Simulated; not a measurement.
# C₂H₉GaSi: one molecule under many settings, part 2 of 2

Gaussian basis; the settings change from run to run. Earlier steps stand in the parts before.

### 7 wB97X-V/ANO-RCC-VTZP

This run has finite nuclei.

Input file in.yaml:

```yaml
crystal:
  periodic: [false, false, false]
  atoms:
    - {symbol: C, position_ang: [0.101813, 1.661550, -1.222495]}
    - {symbol: Ga, position_ang: [0.148301, 0.121785, 0.013449]}
    - {symbol: C, position_ang: [1.357902, 0.122179, 1.574120]}
    - {symbol: Si, position_ang: [-1.363495, -1.740356, -0.352137]}
    - {symbol: H, position_ang: [0.215021, 1.326006, -2.256836]}
    - {symbol: H, position_ang: [-0.871177, 2.158459, -1.158409]}
    - {symbol: H, position_ang: [0.878584, 2.395802, -1.002861]}
    - {symbol: H, position_ang: [0.804221, 0.479628, 2.449355]}
    - {symbol: H, position_ang: [1.720658, -0.879877, 1.810362]}
    - {symbol: H, position_ang: [2.210480, 0.788349, 1.427907]}
    - {symbol: H, position_ang: [-1.696235, -1.943536, -1.791699]}
    - {symbol: H, position_ang: [-2.655393, -1.492453, 0.355915]}
    - {symbol: H, position_ang: [-0.830085, -3.032337, 0.168029]}
basis:
  gaussian: {orbitals: ANO-RCC-VTZP, nuclear_model: gaussian}
hamiltonian: {xc: {name: wB97X-V}}
output: {forces: true}
```

On the command line:

```console
$ dft run in.yaml --threads 4 --pin off --events-out ev --progress --plain --max-ram 10444MiB
```

Standard output, shortened:

```text
Functional definition: wB97X-V
  name "wB97X-V"
  cite "Mardirossian & Head-Gordon, Phys. Chem. Chem. Phys. 16, 9904 (2014) doi:10.1039/C3CP54374A"
  cite "Becke, J. Chem. Phys. 107, 8554 (1997) doi:10.1063/1.475007"
  cite "Vydrov & Van Voorhis, J. Chem. Phys. 133, 244103 (2010) doi:10.1063/1.3521275"
[...]
      + integral(e_c_pw_opposite_spin*poly(b97_u_opposite, cos0, cos1)) + vv10(b, c)
1790 factors; their error is unknown
516 factors; integrals over basis functions are off by at most 1.2e-5 eV
[...]
mean field -63006.57721878 eV, -2315.4490053982 hartree, gradient 8.8e-6 eV, S^2 0.000000; 0 other end points of the search recorded, 0 dependent functions left out
[...]
reference -63006.57721545 eV, -2315.4490052760 hartree; 33, 33 occupied and 230, 230 virtual orbitals, 1790 factors
Total energy: -63006.57721545 eV, -2315.4490052760 hartree
Relativity: scalar
[...]
Atom 3 at    -1.363495    -1.740356    -0.352137 Å, force     0.024146     0.053859     0.020992 eV/Å
Atom 4 at     0.215021     1.326006    -2.256836 Å, force     0.008505    -0.005195    -0.009551 eV/Å
Atom 5 at    -0.871177     2.158459    -1.158409 Å, force    -0.009070     0.006167     0.006334 eV/Å
Atom 6 at     0.878584     2.395802    -1.002861 Å, force     0.005729     0.007589     0.001674 eV/Å
Atom 7 at     0.804221     0.479628     2.449355 Å, force    -0.004104     0.003986     0.005397 eV/Å
Atom 8 at     1.720658    -0.879877     1.810362 Å, force     0.007922    -0.011767    -0.002501 eV/Å
Atom 9 at     2.210480     0.788349     1.427907 Å, force     0.007507     0.001763    -0.001230 eV/Å
Atom 10 at    -1.696235    -1.943536    -1.791699 Å, force     0.021867     0.016253     0.040922 eV/Å
Atom 11 at    -2.655393    -1.492453     0.355915 Å, force     0.044751    -0.000570    -0.019567 eV/Å
Atom 12 at    -0.830085    -3.032337     0.168029 Å, force    -0.003442     0.046859    -0.014484 eV/Å
Dipole moment:     0.146260     0.172557     0.030899 e Å
```

Run time: 34 s. Hardware: 4 threads of Arm Neoverse V1, shared host; peak memory 1.6 GiB.

Largest force 0.179 eV/Å, dipole 1.10 D.

### 8 wPBEh/def2-TZVP

Set apart from the defaults: unrestricted orbitals, atoms shaken by 0.03 Å.

Input file in.yaml:

```yaml
crystal:
  periodic: [false, false, false]
  atoms:
    - {symbol: C, position_ang: [0.082501, 1.647262, -1.280019]}
    - {symbol: Ga, position_ang: [0.171547, 0.087495, -0.028316]}
    - {symbol: C, position_ang: [1.385600, 0.130330, 1.578394]}
    - {symbol: Si, position_ang: [-1.348301, -1.743955, -0.351195]}
    - {symbol: H, position_ang: [0.226501, 1.324916, -2.265779]}
    - {symbol: H, position_ang: [-0.913621, 2.185744, -1.150773]}
    - {symbol: H, position_ang: [0.845404, 2.410899, -1.025757]}
    - {symbol: H, position_ang: [0.794674, 0.492673, 2.469371]}
    - {symbol: H, position_ang: [1.700044, -0.847551, 1.778642]}
    - {symbol: H, position_ang: [2.266754, 0.847524, 1.442961]}
    - {symbol: H, position_ang: [-1.706408, -1.968286, -1.785369]}
    - {symbol: H, position_ang: [-2.657682, -1.453483, 0.364484]}
    - {symbol: H, position_ang: [-0.842744, -3.040511, 0.197328]}
basis:
  gaussian: {orbitals: def2-TZVP}
magnetization: {spin_polarized: true, initial_magnetization: 0}
hamiltonian: {xc: {name: wPBEh}}
output: {forces: true}
```

The command is unchanged.

Standard output, shortened:

```text
Functional definition: wPBEh
  name "wPBEh"
  cite "Heyd, Scuseria & Ernzerhof, J. Chem. Phys. 118, 8207 (2003) doi:10.1063/1.1564060"
  cite "Krukau, Vydrov, Izmaylov & Scuseria, J. Chem. Phys. 125, 224106 (2006) doi:10.1063/1.2404663"
  cite "Heyd & Scuseria, J. Chem. Phys. 120, 7274 (2004) doi:10.1063/1.1668634"
  cite "Ernzerhof & Perdew, J. Chem. Phys. 109, 3313 (1998) doi:10.1063/1.476928"
  cite "Perdew, Burke & Ernzerhof, Phys. Rev. Lett. 77, 3865 (1996) doi:10.1103/PhysRevLett.77.3865"
  parent pbe
[...]
1437 factors; their error is unknown
107 factors; integrals over basis functions are off by at most 5.8e-7 eV
[...]
mean field -62464.88529296 eV, -2295.5421942962 hartree, gradient 3.8e-5 eV, S^2 0.000000; 0 other end points of the search recorded, 0 dependent functions left out
[...]
Atom 3 at    -1.348301    -1.743955    -0.351195 Å, force    -0.484795    -0.228767     0.114263 eV/Å
Atom 4 at     0.226501     1.324916    -2.265779 Å, force    -0.025880    -0.343430    -1.637009 eV/Å
Atom 5 at    -0.913621     2.185744    -1.150773 Å, force     1.031234    -0.834393    -0.392421 eV/Å
Atom 6 at     0.845404     2.410899    -1.025757 Å, force    -0.236498    -0.467366    -0.154494 eV/Å
Atom 7 at     0.794674     0.492673     2.469371 Å, force     0.513163    -0.316748    -0.822263 eV/Å
Atom 8 at     1.700044    -0.847551     1.778642 Å, force     0.726975    -1.463210     0.444149 eV/Å
Atom 9 at     2.266754     0.847524     1.442961 Å, force    -1.146933    -1.070722     0.173311 eV/Å
Atom 10 at    -1.706408    -1.968286    -1.785369 Å, force     0.044333     0.004636     0.064886 eV/Å
Atom 11 at    -2.657682    -1.453483     0.364484 Å, force     0.384235    -0.054464    -0.175204 eV/Å
Atom 12 at    -0.842744    -3.040511     0.197328 Å, force    -0.035275     0.066516    -0.041175 eV/Å
Dipole moment:     0.155970     0.142481     0.013460 e Å
```

Wall time 7.5 s (4 threads of Arm Neoverse V1, shared host); peak memory 0.81 GiB.

Largest force 2.776 eV/Å, dipole 1.02 D, ⟨S²⟩ 0.000.

### 9 wB97X-V/cc-pVDZ

Input file in.yaml:

```yaml
crystal:
  periodic: [false, false, false]
  atoms:
    - {symbol: C, position_ang: [0.101813, 1.661550, -1.222495]}
    - {symbol: Ga, position_ang: [0.148301, 0.121785, 0.013449]}
    - {symbol: C, position_ang: [1.357902, 0.122179, 1.574120]}
    - {symbol: Si, position_ang: [-1.363495, -1.740356, -0.352137]}
    - {symbol: H, position_ang: [0.215021, 1.326006, -2.256836]}
    - {symbol: H, position_ang: [-0.871177, 2.158459, -1.158409]}
    - {symbol: H, position_ang: [0.878584, 2.395802, -1.002861]}
    - {symbol: H, position_ang: [0.804221, 0.479628, 2.449355]}
    - {symbol: H, position_ang: [1.720658, -0.879877, 1.810362]}
    - {symbol: H, position_ang: [2.210480, 0.788349, 1.427907]}
    - {symbol: H, position_ang: [-1.696235, -1.943536, -1.791699]}
    - {symbol: H, position_ang: [-2.655393, -1.492453, 0.355915]}
    - {symbol: H, position_ang: [-0.830085, -3.032337, 0.168029]}
basis:
  gaussian: {orbitals: cc-pVDZ}
hamiltonian: {xc: {name: wB97X-V}}
output: {forces: true}
```

Same command.

Standard output, shortened:

```text
Functional definition: wB97X-V
  name "wB97X-V"
  cite "Mardirossian & Head-Gordon, Phys. Chem. Chem. Phys. 16, 9904 (2014) doi:10.1039/C3CP54374A"
  cite "Becke, J. Chem. Phys. 107, 8554 (1997) doi:10.1063/1.475007"
  cite "Vydrov & Van Voorhis, J. Chem. Phys. 133, 244103 (2010) doi:10.1063/1.3521275"
[...]
      + integral(e_c_pw_opposite_spin*poly(b97_u_opposite, cos0, cos1)) + vv10(b, c)
1155 factors; integrals over basis functions are off by at most 1.1e-3 eV
402 factors; integrals over basis functions are off by at most 7.8e-6 eV
[...]
mean field -62468.82506613 eV, -2295.6869782897 hartree, gradient 1.8e-5 eV, S^2 0.000000; 0 other end points of the search recorded, 0 dependent functions left out
[...]
reference -62468.82506395 eV, -2295.6869782098 hartree; 33, 33 occupied and 85, 85 virtual orbitals, 1155 factors
Total energy: -62468.82506395 eV, -2295.6869782098 hartree
[...]
Atom 3 at    -1.363495    -1.740356    -0.352137 Å, force     0.111647     0.143423     0.031413 eV/Å
Atom 4 at     0.215021     1.326006    -2.256836 Å, force     0.035676    -0.102507    -0.353626 eV/Å
Atom 5 at    -0.871177     2.158459    -1.158409 Å, force    -0.325014     0.170541     0.012836 eV/Å
Atom 6 at     0.878584     2.395802    -1.002861 Å, force     0.259416     0.259793     0.065054 eV/Å
Atom 7 at     0.804221     0.479628     2.449355 Å, force    -0.176421     0.114598     0.292507 eV/Å
Atom 8 at     1.720658    -0.879877     1.810362 Å, force     0.130651    -0.338592     0.095971 eV/Å
Atom 9 at     2.210480     0.788349     1.427907 Å, force     0.290906     0.224284    -0.036068 eV/Å
Atom 10 at    -1.696235    -1.943536    -1.791699 Å, force    -0.034204    -0.015613    -0.183760 eV/Å
Atom 11 at    -2.655393    -1.492453     0.355915 Å, force    -0.157291     0.034591     0.089126 eV/Å
Atom 12 at    -0.830085    -3.032337     0.168029 Å, force     0.077160    -0.156043     0.069031 eV/Å
Dipole moment:     0.161114     0.198001     0.037508 e Å
```

Run time: 7.5 s. Hardware: 4 threads of Arm Neoverse V1, shared host.

Largest force 0.401 eV/Å, dipole 1.24 D.

### 10 wPBEh/cc-pVTZ

This run has multiplicity 3, the search for lower states set to light.

in.yaml: that of step 9 with these lines changed.

```diff
@@ -17,4 +17,5 @@
 basis:
-  gaussian: {orbitals: cc-pVDZ}
-hamiltonian: {xc: {name: wB97X-V}}
-output: {forces: true}
+  gaussian: {orbitals: cc-pVTZ}
+magnetization: {spin_polarized: true, initial_magnetization: 2}
+hamiltonian: {xc: {name: wPBEh}}
+scf: {lower_state_search: light}
```

The command is unchanged.

Standard output, shortened:

```text
Functional definition: wPBEh
  name "wPBEh"
  cite "Heyd, Scuseria & Ernzerhof, J. Chem. Phys. 118, 8207 (2003) doi:10.1063/1.1564060"
  cite "Krukau, Vydrov, Izmaylov & Scuseria, J. Chem. Phys. 125, 224106 (2006) doi:10.1063/1.2404663"
  cite "Heyd & Scuseria, J. Chem. Phys. 120, 7274 (2004) doi:10.1063/1.1668634"
  cite "Ernzerhof & Perdew, J. Chem. Phys. 109, 3313 (1998) doi:10.1063/1.476928"
  cite "Perdew, Burke & Ernzerhof, Phys. Rev. Lett. 77, 3865 (1996) doi:10.1103/PhysRevLett.77.3865"
  parent pbe
[...]
1570 factors; their error is unknown
137 factors; integrals over basis functions are off by at most 6.7e-7 eV
[...]
mean field -62462.43041356 eV, -2295.4519791425 hartree, gradient 4.3e-5 eV, S^2 2.003592; 3 other end points of the search recorded, 0 dependent functions left out
reference -62462.43046738 eV, -2295.4519811201 hartree; 34, 32 occupied and 229, 231 virtual orbitals, 1570 factors
Total energy: -62462.43046738 eV, -2295.4519811201 hartree
```

Wall time 18 s (4 threads of Arm Neoverse V1, shared host); peak memory 1.1 GiB.

⟨S²⟩ 2.004.

### 11 All runs side by side

```
               level  charge  multiplicity  geometry  functions  energy (eV)   time
           B97/6-31G       0             1    shaken         78   -62454.385  2.9 s
   HSE06/aug-cc-pVTZ       0             1   relaxed        408   -62465.302   12 s
      r2SCAN0/6-31G*       0             1    shaken        102   -62464.752  4.1 s
     LC-wPBE/pcseg-2       0             1   relaxed        263   -62468.612  4.2 s
   wB97M-V/def2-SVPD       0             1   relaxed        174   -62460.544   12 s
wB97X-V/ANO-RCC-VTZP       0             1   relaxed        263   -63006.577   34 s
     wPBEh/def2-TZVP       0             1    shaken        201   -62464.885  7.5 s
     wB97X-V/cc-pVDZ       0             1   relaxed        118   -62468.825  7.5 s
       wPBEh/cc-pVTZ       0             3   relaxed        263   -62462.430   18 s
```

### 12 Summary of results

This closing draws on all 2 parts.

| quantity | value |
| --- | --- |
| runs | 9 |
| quickest | B97/6-31G, 2.9 s |
| slowest | wB97X-V/ANO-RCC-VTZP, 34 s |
| spread of total energies, same state and geometry | 546.0 eV |
| dipole, same state and geometry | 1.08 to 1.24 D |

What this shows: Run time spans a factor of 12, from B97/6-31G to wB97X-V/ANO-RCC-VTZP. The jobs differ in tasks and options as well as level. The totals spread over 546 eV; they can't be compared across methods or bases. Some of these runs are scalar-relativistic and others not, which shifts the totals of all-electron atoms past neon by several eV an atom and more; core potentials, where a basis has them, take the core out of the total altogether. At the PBE0-D4/def2-TZVP geometry and in the same state, the sound runs without point charges leave forces up to 0.40 eV/Å (wB97X-V/cc-pVDZ), against 40.0 eV/Å where the atoms were moved. At that geometry and state the dipole changes by 15 % between the lowest and highest value.
